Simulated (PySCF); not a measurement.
# How the numerical set-up moves the result for InCl

The method stays; parts of the set-up, such as the basis or the Hamiltonian, are changed.

Program: PySCF 2.14.0. Level of theory: method and basis as typed in the scripts. These are calculated values, not measurements.

3 further runs of the same task are left out: 1 for a known fault of the program, 2 that didn't finish.

## (1) The system as given

InCl: 2 atoms, charge 0, spin multiplicity 1.

Bond lengths: In1–Cl2 2.360 Å.

## (2) The base run

Input file input.py:

```python
from pyscf import gto, dft

mol = gto.M(
    atom='In 0 0 0; Cl 0 0 2.36',
    basis='def2-svp',
    ecp={'In': 'def2-svp'},
    charge=0,
    spin=0,
    symmetry=True,
    verbose=4,
)
mf = dft.RKS(mol, xc='camb3lyp')
mf.kernel()
mf.dip_moment()
print('orbital energies (hartree):', mf.mo_energy[..., max(0, mol.nelec[1]-3):mol.nelec[0]+3].round(4))
```

Command:

```sh
$ python input.py
```

Its log is not repeated here.

Base result: E(SCF) = -650.253468 Eh, 10 cycles, μ = 2.70 D.

The bond length is a typed value, not an optimised one.

## (3) Integration grid 1

Variant 1 changes integration grid: default → 1.

input.py: that of step 2 with these lines changed.

```diff
@@ -12,2 +12,3 @@
 mf = dft.RKS(mol, xc='camb3lyp')
+mf.grids.level = 1
 mf.kernel()
```

Command:

```sh
$ python input.py
```

Output (excerpt; [...] marks lines left out):

```text
[lines on the frontier levels of each cycle are left out]
PySCF version 2.14.0

[INPUT] verbose = 4
[INPUT] num. atoms = 2
[INPUT] num. electrons = 38
[INPUT] charge = 0
[INPUT] spin (= nelec alpha-beta = 2S) = 0
[INPUT] symmetry True subgroup None
[INPUT] Mole.unit = angstrom
[INPUT] Symbol           X                Y                Z      unit          X                Y                Z       unit  Magmom
[INPUT]  1 In     0.000000000000   0.000000000000   0.000000000000 AA    0.000000000000   0.000000000000   0.000000000000 Bohr   0.0
[INPUT]  2 Cl     0.000000000000   0.000000000000   2.360000000000 AA    0.000000000000   0.000000000000   4.459753653974 Bohr   0.0

nuclear repulsion = 80.0492645332373
point group symmetry = Coov
symmetry origin: [0.         0.         1.14872443]
symmetry axis x: [1. 0. 0.]
symmetry axis y: [0. 1. 0.]
symmetry axis z: [0. 0. 1.]
num. orbitals of irrep A1 = 18
num. orbitals of irrep E1x = 10
num. orbitals of irrep E1y = 10
num. orbitals of irrep E2x = 3
num. orbitals of irrep E2y = 3
number of shells = 18
number of NR pGTOs = 97
number of NR cGTOs = 44
basis = def2-svp
ecp = {'In': 'def2-svp'}

******** <class 'pyscf.dft.rks_symm.SymAdaptedRKS'> ********
method = SymAdaptedRKS
initial guess = minao
damping factor = 0
level_shift factor = 0
DIIS = <class 'pyscf.scf.diis.CDIIS'>
diis_start_cycle = 1
diis_space = 8
diis_damp = 0
SCF conv_tol = 1e-09
SCF conv_tol_grad = None
SCF max_cycles = 50
direct_scf = True
direct_scf_tol = 1e-13
XC library pyscf.dft.libxc version 7.0.0
    S. Lehtola, C. Steigemann, M. J.T. Oliveira, and M. A.L. Marques.,  SoftwareX 7, 1–5 (2018)
XC functionals = camb3lyp
    T. Yanai, D. P. Tew, and N. C. Handy.,  Chem. Phys. Lett. 393, 51 (2004)
radial grids:
    Treutler-Ahlrichs [JCP 102, 346 (1995); DOI:10.1063/1.469408] (M4) radial grids

becke partition: Becke, JCP 88, 2547 (1988); DOI:10.1063/1.454033
pruning grids: <function nwchem_prune>
grids dens level: 1
symmetrized grids: True
atomic radii adjust function: <function treutler_atomic_radii_adjust>
small_rho_cutoff = 0
Freeze 0 electrons in irreps []
    38 free electrons in irreps A1 E1x E1y E2x E2y
Set gradient conv threshold to 3.16228e-05
Initial guess from minao.
tot grids = 14408
init E= -629.166979015478
cycle= 1 E= -649.815728905074  delta_E= -20.6  |g|= 1.44  |ddm|=   12
cycle= 2 E= -650.077890140849  delta_E= -0.262  |g|= 0.99  |ddm|= 3.85
cycle= 3 E= -650.252103385352  delta_E= -0.174  |g|= 0.0701  |ddm|= 1.16
cycle= 4 E= -650.253168082451  delta_E= -0.00106  |g|= 0.033  |ddm|= 0.145
cycle= 5 E= -650.253478412802  delta_E= -0.00031  |g|= 0.00301  |ddm|= 0.048
cycle= 6 E= -650.253482250985  delta_E= -3.84e-06  |g|= 0.000495  |ddm|= 0.00701
cycle= 7 E= -650.253482389336  delta_E= -1.38e-07  |g|= 0.000164  |ddm|= 0.00152
cycle= 8 E= -650.253482403333  delta_E= -1.4e-08  |g|= 3.11e-05  |ddm|= 0.000376
cycle= 9 E= -650.253482404388  delta_E= -1.06e-09  |g|= 1.74e-05  |ddm|= 0.000122
cycle= 10 E= -650.253482404417  delta_E= -2.85e-11  |g|= 1.55e-05  |ddm|= 1.75e-05
Extra cycle  E= -650.253482404427  delta_E= -9.78e-12  |g|= 1.41e-05  |ddm|= 7.28e-06
converged SCF energy = -650.253482404427
Dipole moment(X, Y, Z, Debye):  0.00000,  0.00000, -2.70164
orbital energies (hartree): [-0.3499 -0.3499 -0.3032 -0.0282 -0.0282  0.0464]
```

It took 2.2 s on 1 thread, shared host.

Result: E(SCF) = -650.253482 Eh (-0.0004 eV from the base), 10 cycles, μ = 2.70 D.

## (4) Lanl2dz

Variant 2 changes basis set: def2-svp → lanl2dz. The core potential changes with it: totals don't compare.

input.py: that of step 2 with these lines changed.

```diff
@@ -4,4 +4,4 @@
     atom='In 0 0 0; Cl 0 0 2.36',
-    basis='def2-svp',
-    ecp={'In': 'def2-svp'},
+    basis='lanl2dz',
+    ecp={'In': 'lanl2dz', 'Cl': 'lanl2dz'},
     charge=0,
```

Command:

```sh
$ python input.py
```

Output (excerpt; [...] marks lines left out):

```text
[lines on the frontier levels of each cycle are left out]
[... 4 set-up lines left out, the same as in an earlier log ...]
[INPUT] num. electrons = 10
[... 8 set-up lines left out, the same as in an earlier log ...]
nuclear repulsion = 4.70878026666102
[... 5 set-up lines left out, the same as in an earlier log ...]
num. orbitals of irrep A1 = 8
num. orbitals of irrep E1x = 4
num. orbitals of irrep E1y = 4
number of shells = 8
number of NR pGTOs = 24
number of NR cGTOs = 16
basis = lanl2dz
ecp = {'In': 'lanl2dz', 'Cl': 'lanl2dz'}
[... 24 set-up lines left out, the same as in an earlier log ...]
grids dens level: 3
[... 4 set-up lines left out, the same as in an earlier log ...]
    10 free electrons in irreps A1 E1x E1y
[... 2 set-up lines left out, the same as in an earlier log ...]
tot grids = 40760
init E= -6.33091137917513
cycle= 1 E= -16.3109486444372  delta_E= -9.98  |g|= 1.21  |ddm|=  4.3
cycle= 2 E= -16.6115761899632  delta_E= -0.301  |g|= 0.848  |ddm|= 1.97
cycle= 3 E= -16.8605036694798  delta_E= -0.249  |g|= 0.0758  |ddm|= 0.931
cycle= 4 E= -16.8635890066365  delta_E= -0.00309  |g|= 0.00634  |ddm|= 0.166
cycle= 5 E= -16.8636477928466  delta_E= -5.88e-05  |g|= 0.00139  |ddm|= 0.0191
cycle= 6 E= -16.8636513300615  delta_E= -3.54e-06  |g|= 0.000182  |ddm|= 0.0059
cycle= 7 E= -16.8636513603526  delta_E= -3.03e-08  |g|= 2.25e-05  |ddm|= 0.000562
cycle= 8 E= -16.8636513606268  delta_E= -2.74e-10  |g|= 1.03e-06  |ddm|= 5.68e-05
Extra cycle  E= -16.8636513606279  delta_E= -1.05e-12  |g|= 6.54e-07  |ddm|= 2.9e-06
converged SCF energy = -16.8636513606279
Dipole moment(X, Y, Z, Debye):  0.00000,  0.00000, -3.68550
orbital energies (hartree): [-0.3544 -0.3544 -0.3029 -0.0338 -0.0338  0.0366]
```

Run time: 1.1 s. Hardware: 1 thread, shared host.

Outcome: E(SCF) = -16.863651 Eh, 8 cycles, μ = 3.69 D.

## (5) Cartesian functions on

Variant 3 changes Cartesian functions: off → on.

input.py: that of step 2 with these lines changed.

```diff
@@ -9,2 +9,3 @@
     symmetry=True,
+    cart=True,
     verbose=4,
```

Command:

```sh
$ python input.py
```

Output (excerpt; [...] marks lines left out):

```text
[lines on the frontier levels of each cycle are left out]
WARN: This version does not support symmetry Coov for cartesian GTO basis. Its subgroup C2v is used
[... 10 set-up lines left out, the same as in an earlier log ...]
[INPUT] Cartesian GTO integrals (6d 10f)
[... 5 set-up lines left out, the same as in an earlier log ...]
point group symmetry = Coov, use subgroup C2v
[... 4 set-up lines left out, the same as in an earlier log ...]
num. orbitals of irrep A1 = 24
num. orbitals of irrep A2 = 3
num. orbitals of irrep B1 = 10
num. orbitals of irrep B2 = 10
[... 1 set-up line left out, the same as in an earlier log ...]
number of NR pGTOs = 104
number of NR cGTOs = 47
[... 31 set-up lines left out, the same as in an earlier log ...]
    38 free electrons in irreps A1 A2 B1 B2
[... 3 set-up lines left out, the same as in an earlier log ...]
init E= -629.128187107964
cycle= 1 E= -649.734126854957  delta_E= -20.6  |g|= 1.71  |ddm|= 11.7
cycle= 2 E= -650.004313787053  delta_E= -0.27  |g|= 1.25  |ddm|= 4.37
cycle= 3 E= -650.259388189739  delta_E= -0.255  |g|= 0.0842  |ddm|= 1.34
cycle= 4 E= -650.260669639106  delta_E= -0.00128  |g|= 0.0394  |ddm|= 0.175
cycle= 5 E= -650.261059355203  delta_E= -0.00039  |g|= 0.00355  |ddm|= 0.0551
cycle= 6 E= -650.261064563212  delta_E= -5.21e-06  |g|= 0.000619  |ddm|= 0.00891
cycle= 7 E= -650.261064760976  delta_E= -1.98e-07  |g|= 0.000135  |ddm|= 0.00193
cycle= 8 E= -650.261064773119  delta_E= -1.21e-08  |g|= 3.62e-05  |ddm|= 0.000386
cycle= 9 E= -650.261064774374  delta_E= -1.26e-09  |g|= 7.2e-06  |ddm|= 0.000124
cycle= 10 E= -650.26106477442  delta_E= -4.57e-11  |g|= 6.09e-07  |ddm|= 2.68e-05
Extra cycle  E= -650.26106477442  delta_E= -2.27e-13  |g|= 2.54e-07  |ddm|= 2.73e-06
converged SCF energy = -650.26106477442
Dipole moment(X, Y, Z, Debye):  0.00000,  0.00000, -2.66445
orbital energies (hartree): [-0.3504 -0.3504 -0.3039 -0.0287 -0.0287  0.0455]
```

It took 3.1 s on 1 thread, shared host.

Outcome: E(SCF) = -650.261065 Eh (-0.2067 eV from the base), 10 cycles, μ = 2.66 D.

## (6) Crenbl

Variant 4 changes basis set: def2-svp → crenbl. The core potential changes with it: totals don't compare.

input.py: that of step 2 with these lines changed.

```diff
@@ -4,4 +4,4 @@
     atom='In 0 0 0; Cl 0 0 2.36',
-    basis='def2-svp',
-    ecp={'In': 'def2-svp'},
+    basis='crenbl',
+    ecp={'In': 'crenbl', 'Cl': 'crenbl'},
     charge=0,
```

Command:

```sh
$ python input.py
```

Output (excerpt; [...] marks lines left out):

```text
[lines on the frontier levels of each cycle are left out]
[... 4 set-up lines left out, the same as in an earlier log ...]
[INPUT] num. electrons = 20
[... 8 set-up lines left out, the same as in an earlier log ...]
nuclear repulsion = 20.4047144888644
[... 6 set-up lines left out, the same as in an earlier log ...]
num. orbitals of irrep E1x = 11
num. orbitals of irrep E1y = 11
num. orbitals of irrep E2x = 4
num. orbitals of irrep E2y = 4
[... 1 set-up line left out, the same as in an earlier log ...]
number of NR pGTOs = 48
number of NR cGTOs = 48
basis = crenbl
ecp = {'In': 'crenbl', 'Cl': 'crenbl'}
[... 29 set-up lines left out, the same as in an earlier log ...]
    20 free electrons in irreps A1 E1x E1y E2x E2y
[... 3 set-up lines left out, the same as in an earlier log ...]
init E= -54.024865777461
cycle= 1 E= -72.9019890122402  delta_E= -18.9  |g|= 1.56  |ddm|=  2.8
cycle= 2 E= -73.1070406021102  delta_E= -0.205  |g|= 0.95  |ddm|= 3.26
cycle= 3 E= -73.2352623362282  delta_E= -0.128  |g|= 0.0382  |ddm|= 0.807
cycle= 4 E= -73.2355673522142  delta_E= -0.000305  |g|= 0.0145  |ddm|= 0.107
cycle= 5 E= -73.2356186801395  delta_E= -5.13e-05  |g|= 0.00224  |ddm|= 0.0235
cycle= 6 E= -73.2356204742524  delta_E= -1.79e-06  |g|= 0.00069  |ddm|= 0.00565
cycle= 7 E= -73.2356206554315  delta_E= -1.81e-07  |g|= 4.71e-05  |ddm|= 0.00231
cycle= 8 E= -73.2356206569951  delta_E= -1.56e-09  |g|= 8.89e-06  |ddm|= 0.000161
cycle= 9 E= -73.2356206570798  delta_E= -8.47e-11  |g|= 2.43e-06  |ddm|= 4.35e-05
Extra cycle  E= -73.2356206570807  delta_E= -8.24e-13  |g|= 2.11e-06  |ddm|= 2.74e-06
converged SCF energy = -73.2356206570807
Dipole moment(X, Y, Z, Debye):  0.00000,  0.00000, -3.51631
orbital energies (hartree): [-0.3526 -0.3526 -0.2972 -0.0277 -0.0277  0.0379]
```

Wall time 1.9 s (1 thread, shared host).

Result: E(SCF) = -73.235621 Eh, 9 cycles, μ = 3.52 D.

## (7) Side by side

| run | E(SCF) (hartree) | from base (eV) | cycles | gap (eV) | SCF dipole (D) | functions |
| --- | --- | --- | --- | --- | --- | --- |
| base | -650.253468 | 0 | 10 | 7.48 | 2.70 | 44 |
| integration grid 1 | -650.253482 | -0.0004 | 10 | 7.48 | 2.70 | 44 |
| lanl2dz | -16.863651 | not comparable | 8 | 7.32 | 3.69 | 16 |
| Cartesian functions on | -650.261065 | -0.2067 | 10 | 7.49 | 2.66 | 47 |
| crenbl | -73.235621 | not comparable | 9 | 7.33 | 3.52 | 48 |

Wall time on 1 thread, shared host, start-up included: base 3.1 s; integration grid 1 2.2 s; lanl2dz 1.1 s; Cartesian functions on 3.1 s; crenbl 1.9 s.

In words: Of the runs whose energies can be compared, “Cartesian functions on” moves the SCF energy most (-0.207 eV).
